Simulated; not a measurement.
**[Cu(OH)4]- (CuH4O4−): Born-Oppenheimer dynamics**

What does [Cu(OH)4]- (CuH4O4−) do in its first 15 fs with a Langevin thermostat, with the temperature set to 300 K?

The runs use an electronic-structure code, Gaussian basis; PBE/6-31G* with D4 dispersion.

## Step 1: The geometry

The structure was relaxed beforehand with PBE0-D4/def2-SVPD.

9 atoms, charge -1, spin multiplicity 1.

Atoms are counted from 1 here; the program's logs count them from 0.

Bond lengths: Cu1–O2 1.828 Å, Cu1–O4 1.828 Å, Cu1–O6 1.828 Å, Cu1–O8 1.828 Å, O2–H3 0.963 Å, O4–H5 0.963 Å, O6–H7 0.963 Å, O8–H9 0.963 Å. Angles: O2–Cu1–O4 90.0°, O2–Cu1–O6 180.0°, O2–Cu1–O8 90.0°, O4–Cu1–O6 90.0°, O4–Cu1–O8 180.0°, O6–Cu1–O8 90.0°, Cu1–O2–H3 100.6°, Cu1–O4–H5 100.6°, Cu1–O6–H7 100.6°, Cu1–O8–H9 100.6°.

Coordinates:

```csv
atom,x (Å),y (Å),z (Å)
Cu1,-0.0001,0.0000,0.0000
O2,1.7717,0.4481,-0.0434
H3,2.1750,-0.4264,-0.0581
O4,-0.4478,1.7722,0.0201
H5,0.4265,2.1757,-0.0006
O6,-1.7717,-0.4481,0.0435
H7,-2.1749,0.4264,0.0580
O8,0.4477,-1.7722,-0.0200
H9,-0.4265,-2.1758,0.0005
```

## Step 2: The run

Input file in.yaml:

```yaml
crystal:
  periodic: [false, false, false]
  atoms:
    - {symbol: Cu, position_ang: [-0.000050, 0.000024, 0.000038]}
    - {symbol: O, position_ang: [1.771676, 0.448056, -0.043411]}
    - {symbol: H, position_ang: [2.174973, -0.426373, -0.058129]}
    - {symbol: O, position_ang: [-0.447759, 1.772223, 0.020060]}
    - {symbol: H, position_ang: [0.426470, 2.175673, -0.000561]}
    - {symbol: O, position_ang: [-1.771700, -0.448054, 0.043478]}
    - {symbol: H, position_ang: [-2.174861, 0.426428, 0.057980]}
    - {symbol: O, position_ang: [0.447698, -1.772191, -0.019994]}
    - {symbol: H, position_ang: [-0.426458, -2.175796, 0.000549]}
basis:
  gaussian: {orbitals: "6-31G*"}
total_charge: -1
hamiltonian: {xc: {name: PBE}, dispersion: d4}
md: {timestep: 1 fs, n_steps: 15, ensemble: nvt_langevin, temperature: 300, initial_velocities: maxwell_boltzmann, friction: 0.01, seed: 333}
scf: {omitted_lower_state_checks: [starts]}
```

Started as:

```
dft run in.yaml --threads 4 --pin off --events-out ev --progress --plain --max-ram 3916MiB
```

Log:

```text
Functional definition: PBE
  name "PBE"
  cite "Perdew, Burke & Ernzerhof, Phys. Rev. Lett. 77, 3865 (1996) doi:10.1103/PhysRevLett.77.3865"
  parent pbe
  parameter kappa = 0.804
  parameter beta = 0.06672455060314922
  exchange = pbe_x(kappa = kappa, mu = beta*pi^2/3)
  correlation = pbe_c(beta = beta)
these checks for a lower state are left out or cut short: starts
1094 factors; their error is unknown
mean field evaluation 1: about -52807.4544 eV, gradient 2.2e2 eV
mean field evaluation 2: about -52593.0638 eV, gradient 4.2e2 eV
mean field evaluation 4: about -52869.4179 eV, gradient 4.8e1 eV
mean field evaluation 8: about -52873.0940 eV, gradient 5.8e-1 eV
mean field evaluation 16: about -52873.0499 eV, gradient 1.5e-4 eV
mean field -52873.04993586 eV, -1943.0487465023 hartree, gradient 1.7e-5 eV, S^2 0.000000; 0 other end points of the search recorded, 0 dependent functions left out
the calculation of the forces begins
reference -52873.04998918 eV, -1943.0487484619 hartree; 33, 33 occupied and 71, 71 virtual orbitals, 1094 factors
md step     0: t =     0.00 fs  T =   266.7 K  F+E_penalty+E_count = -52873.23082174 eV  E_kin = 0.310224 eV  (29 SCF iters)
these checks for a lower state are left out or cut short: starts, cluster_reference, orbital_swaps, neighbouring_geometries, increment
1094 factors; their error is unknown
mean field -52872.99430151 eV, -1943.0467019779 hartree, gradient 7.4e-5 eV, S^2 0.000000; 0 other end points of the search recorded, 0 dependent functions left out
the calculation of the forces begins
reference -52872.99435486 eV, -1943.0467039382 hartree; 33, 33 occupied and 71, 71 virtual orbitals, 1094 factors
md step     1: t =     1.00 fs  T =   216.9 K  F+E_penalty+E_count = -52873.17551254 eV  E_kin = 0.252322 eV  (30 SCF iters, 3 dispersion substeps)
these checks for a lower state are left out or cut short: starts, cluster_reference, orbital_swaps, neighbouring_geometries, increment
1094 factors; their error is unknown
mean field -52872.99941786 eV, -1943.0468900001 hartree, gradient 7.6e-5 eV, S^2 0.000000; 0 other end points of the search recorded, 0 dependent functions left out
the calculation of the forces begins
reference -52872.99947123 eV, -1943.0468919615 hartree; 33, 33 occupied and 71, 71 virtual orbitals, 1094 factors
md step     2: t =     2.00 fs  T =   209.2 K  F+E_penalty+E_count = -52873.18086205 eV  E_kin = 0.243400 eV  (29 SCF iters, 3 dispersion substeps)
these checks for a lower state are left out or cut short: starts, cluster_reference, orbital_swaps, neighbouring_geometries, increment
1094 factors; their error is unknown
mean field evaluation 32: about -52873.0568 eV, gradient 1.1e-1 eV
mean field -52873.05684187 eV, -1943.0490002938 hartree, gradient 7.8e-5 eV, S^2 0.000000; 0 other end points of the search recorded, 0 dependent functions left out
the calculation of the forces begins
reference -52873.05689527 eV, -1943.0490022561 hartree; 33, 33 occupied and 71, 71 virtual orbitals, 1094 factors
md step     3: t =     3.00 fs  T =   243.6 K  F+E_penalty+E_count = -52873.23844233 eV  E_kin = 0.283431 eV  (30 SCF iters, 3 dispersion substeps)
these checks for a lower state are left out or cut short: starts, cluster_reference, orbital_swaps, neighbouring_geometries, increment
1094 factors; their error is unknown
mean field -52873.03914798 eV, -1943.0483500551 hartree, gradient 8.1e-5 eV, S^2 0.000000; 0 other end points of the search recorded, 0 dependent functions left out
the calculation of the forces begins
reference -52873.03920141 eV, -1943.0483520185 hartree; 33, 33 occupied and 71, 71 virtual orbitals, 1094 factors
md step     4: t =     4.00 fs  T =   230.7 K  F+E_penalty+E_count = -52873.22092678 eV  E_kin = 0.268358 eV  (29 SCF iters, 3 dispersion substeps)
these checks for a lower state are left out or cut short: starts, cluster_reference, orbital_swaps, neighbouring_geometries, increment
1094 factors; their error is unknown
mean field -52872.96142475 eV, -1943.0454937789 hartree, gradient 8.1e-5 eV, S^2 0.000000; 0 other end points of the search recorded, 0 dependent functions left out
the calculation of the forces begins
reference -52872.96147822 eV, -1943.0454957440 hartree; 33, 33 occupied and 71, 71 virtual orbitals, 1094 factors
md step     5: t =     5.00 fs  T =   164.2 K  F+E_penalty+E_count = -52873.14345090 eV  E_kin = 0.190994 eV  (29 SCF iters, 3 dispersion substeps)
these checks for a lower state are left out or cut short: starts, cluster_reference, orbital_swaps, neighbouring_geometries, increment
1094 factors; their error is unknown
mean field -52872.92864782 eV, -1943.0442892492 hartree, gradient 7.9e-5 eV, S^2 0.000000; 0 other end points of the search recorded, 0 dependent functions left out
the calculation of the forces begins
reference -52872.92870136 eV, -1943.0442912166 hartree; 33, 33 occupied and 71, 71 virtual orbitals, 1094 factors
md step     6: t =     6.00 fs  T =   156.4 K  F+E_penalty+E_count = -52873.11093274 eV  E_kin = 0.181969 eV  (29 SCF iters, 3 dispersion substeps)
these checks for a lower state are left out or cut short: starts, cluster_reference, orbital_swaps, neighbouring_geometries, increment
1094 factors; their error is unknown
mean field -52872.95852860 eV, -1943.0453873474 hartree, gradient 7.6e-5 eV, S^2 0.000000; 0 other end points of the search recorded, 0 dependent functions left out
the calculation of the forces begins
reference -52872.95858220 eV, -1943.0453893174 hartree; 33, 33 occupied and 71, 71 virtual orbitals, 1094 factors
md step     7: t =     7.00 fs  T =   191.3 K  F+E_penalty+E_count = -52873.14105055 eV  E_kin = 0.222522 eV  (30 SCF iters, 3 dispersion substeps)
these checks for a lower state are left out or cut short: starts, cluster_reference, orbital_swaps, neighbouring_geometries, increment
1094 factors; their error is unknown
mean field -52872.98326835 eV, -1943.0462965167 hartree, gradient 7.7e-5 eV, S^2 0.000000; 0 other end points of the search recorded, 0 dependent functions left out
the calculation of the forces begins
reference -52872.98332203 eV, -1943.0462984893 hartree; 33, 33 occupied and 71, 71 virtual orbitals, 1094 factors
md step     8: t =     8.00 fs  T =   186.6 K  F+E_penalty+E_count = -52873.16602714 eV  E_kin = 0.217105 eV  (29 SCF iters, 3 dispersion substeps)
these checks for a lower state are left out or cut short: starts, cluster_reference, orbital_swaps, neighbouring_geometries, increment
1094 factors; their error is unknown
mean field evaluation 64: about -52872.9593 eV, gradient 7.3e-5 eV
mean field -52872.95925788 eV, -1943.0454141480 hartree, gradient 7.3e-5 eV, S^2 0.000000; 0 other end points of the search recorded, 0 dependent functions left out
the calculation of the forces begins
reference -52872.95931162 eV, -1943.0454161229 hartree; 33, 33 occupied and 71, 71 virtual orbitals, 1094 factors
md step     9: t =     9.00 fs  T =   165.9 K  F+E_penalty+E_count = -52873.14225661 eV  E_kin = 0.193051 eV  (29 SCF iters, 3 dispersion substeps)
these checks for a lower state are left out or cut short: starts, cluster_reference, orbital_swaps, neighbouring_geometries, increment
1094 factors; their error is unknown
mean field -52872.91198024 eV, -1943.0436767270 hartree, gradient 7.2e-5 eV, S^2 0.000000; 0 other end points of the search recorded, 0 dependent functions left out
the calculation of the forces begins
reference -52872.91203404 eV, -1943.0436787039 hartree; 33, 33 occupied and 71, 71 virtual orbitals, 1094 factors
md step    10: t =    10.00 fs  T =   121.4 K  F+E_penalty+E_count = -52873.09519110 eV  E_kin = 0.141172 eV  (30 SCF iters, 3 dispersion substeps)
these checks for a lower state are left out or cut short: starts, cluster_reference, orbital_swaps, neighbouring_geometries, increment
1094 factors; their error is unknown
mean field -52872.90670323 eV, -1943.0434828002 hartree, gradient 7.0e-5 eV, S^2 0.000000; 0 other end points of the search recorded, 0 dependent functions left out
the calculation of the forces begins
reference -52872.90675708 eV, -1943.0434847792 hartree; 33, 33 occupied and 71, 71 virtual orbitals, 1094 factors
md step    11: t =    11.00 fs  T =   122.6 K  F+E_penalty+E_count = -52873.09002710 eV  E_kin = 0.142587 eV  (30 SCF iters, 3 dispersion substeps)
these checks for a lower state are left out or cut short: starts, cluster_reference, orbital_swaps, neighbouring_geometries, increment
1094 factors; their error is unknown
mean field -52872.94462847 eV, -1943.0448765272 hartree, gradient 7.0e-5 eV, S^2 0.000000; 0 other end points of the search recorded, 0 dependent functions left out
the calculation of the forces begins
reference -52872.94468238 eV, -1943.0448785083 hartree; 33, 33 occupied and 71, 71 virtual orbitals, 1094 factors
md step    12: t =    12.00 fs  T =   149.9 K  F+E_penalty+E_count = -52873.12796819 eV  E_kin = 0.174438 eV  (30 SCF iters, 3 dispersion substeps)
these checks for a lower state are left out or cut short: starts, cluster_reference, orbital_swaps, neighbouring_geometries, increment
1094 factors; their error is unknown
mean field -52872.94966038 eV, -1943.0450614466 hartree, gradient 6.9e-5 eV, S^2 0.000000; 0 other end points of the search recorded, 0 dependent functions left out
the calculation of the forces begins
reference -52872.94971434 eV, -1943.0450634296 hartree; 33, 33 occupied and 71, 71 virtual orbitals, 1094 factors
md step    13: t =    13.00 fs  T =   165.4 K  F+E_penalty+E_count = -52873.13301243 eV  E_kin = 0.192379 eV  (29 SCF iters, 3 dispersion substeps)
these checks for a lower state are left out or cut short: starts, cluster_reference, orbital_swaps, neighbouring_geometries, increment
1094 factors; their error is unknown
mean field -52872.91589332 eV, -1943.0438205299 hartree, gradient 7.0e-5 eV, S^2 0.000000; 0 other end points of the search recorded, 0 dependent functions left out
the calculation of the forces begins
reference -52872.91594732 eV, -1943.0438225145 hartree; 33, 33 occupied and 71, 71 virtual orbitals, 1094 factors
md step    14: t =    14.00 fs  T =   137.6 K  F+E_penalty+E_count = -52873.09928835 eV  E_kin = 0.160080 eV  (30 SCF iters, 3 dispersion substeps)
these checks for a lower state are left out or cut short: starts, cluster_reference, orbital_swaps, neighbouring_geometries, increment
1094 factors; their error is unknown
mean field -52872.89637385 eV, -1943.0431032027 hartree, gradient 6.9e-5 eV, S^2 0.000000; 0 other end points of the search recorded, 0 dependent functions left out
the calculation of the forces begins
reference -52872.89642789 eV, -1943.0431051885 hartree; 33, 33 occupied and 71, 71 virtual orbitals, 1094 factors
these checks for a lower state are left out or cut short: starts
1094 factors; their error is unknown
mean field evaluation 96: about -52872.8964 eV, gradient 6.9e-5 eV
mean field -52872.89637385 eV, -1943.0431032027 hartree, gradient 6.9e-5 eV, S^2 0.000000; 0 other end points of the search recorded, 0 dependent functions left out
the calculation of the forces begins
reference -52872.89642789 eV, -1943.0431051885 hartree; 33, 33 occupied and 71, 71 virtual orbitals, 1094 factors
md step    15: t =    15.00 fs  T =   130.7 K  F+E_penalty+E_count = -52873.07981327 eV  E_kin = 0.152064 eV  (13 SCF iters, 3 dispersion substeps)
Total energy: -52873.07986731 eV, -1943.0498464629 hartree
Atom 0 at    -0.009945    -0.011666    -0.013556 Å, force     0.423848     0.469299     0.140236 eV/Å
Atom 1 at     1.762470     0.450369    -0.060537 Å, force    -0.259142    -0.022560    -0.012313 eV/Å
Atom 2 at     2.165446    -0.432719     0.050026 Å, force     0.061246    -0.152932    -0.054623 eV/Å
Atom 3 at    -0.437271     1.730432     0.061993 Å, force     1.016307     0.659216    -0.446725 eV/Å
Atom 4 at     0.476763     2.058252    -0.192678 Å, force    -0.884290    -0.010974     0.325773 eV/Å
Atom 5 at    -1.749148    -0.382499     0.051929 Å, force    -1.289264     1.500957    -0.567298 eV/Å
Atom 6 at    -2.097904     0.555663    -0.204622 Å, force     0.608400    -1.757870     0.620422 eV/Å
Atom 7 at     0.391629    -1.740437    -0.081878 Å, force    -0.621739    -1.229588     0.521041 eV/Å
Atom 8 at    -0.460723    -2.162462     0.254867 Å, force     0.944634     0.544453    -0.526514 eV/Å
Dipole moment:     0.005235    -0.048145    -0.016998 e Å
Checks for a lower state left out: starts
```

Wall time 21 s (4 threads of Arm Neoverse V1, shared host).

## Step 3: The trajectory

Step by step, with energies from the first frame:

```csv
time (fs),T (K),potential (meV),O6–H7 (Å)
0.0,267,0.0,0.963
1.0,217,55.3,0.942
2.0,209,50.0,0.941
3.0,244,-7.6,0.962
4.0,231,9.9,0.995
5.0,164,87.4,1.023
6.0,156,119.9,1.033
7.0,191,89.8,1.025
8.0,187,64.8,1.002
9.0,166,88.6,0.973
10.0,121,135.6,0.947
11.0,123,140.8,0.938
12.0,150,102.9,0.953
13.0,165,97.8,0.984
14.0,138,131.5,1.015
15.0,131,151.0,1.033
```

Positions (Å) and forces (eV/Å) at 15.0 fs:

```xyz
9

Cu   -0.010   -0.012   -0.014    0.424    0.469    0.140
O     1.762    0.450   -0.061   -0.259   -0.023   -0.012
H     2.165   -0.433    0.050    0.061   -0.153   -0.055
O    -0.437    1.730    0.062    1.016    0.659   -0.447
H     0.477    2.058   -0.193   -0.884   -0.011    0.326
O    -1.749   -0.382    0.052   -1.289    1.501   -0.567
H    -2.098    0.556   -0.205    0.608   -1.758    0.620
O     0.392   -1.740   -0.082   -0.622   -1.230    0.521
H    -0.461   -2.162    0.255    0.945    0.544   -0.527
```

## Step 4: Results

```
                         quantity                          value
                           length             15 steps of 1.0 fs
temperature, first and last frame                     267, 131 K
         temperature, second half  mean 148 K, from 121 to 187 K
           swing of the potential                        159 meV
                   range of O6–H7               0.938 to 1.033 Å
```

**Reading.** From 267 K at the start the temperature swings between 121 and 267 K: with 9 atoms it has no steady value yet; energy flows between kinetic and potential parts, and any thermostat adds or takes heat. The first value differs from the one set because the log counts other degrees of freedom than the draw of velocities did. O6–H7 swings most, by 0.10 Å; no bond breaks. A run of 15 fs gives no averages.
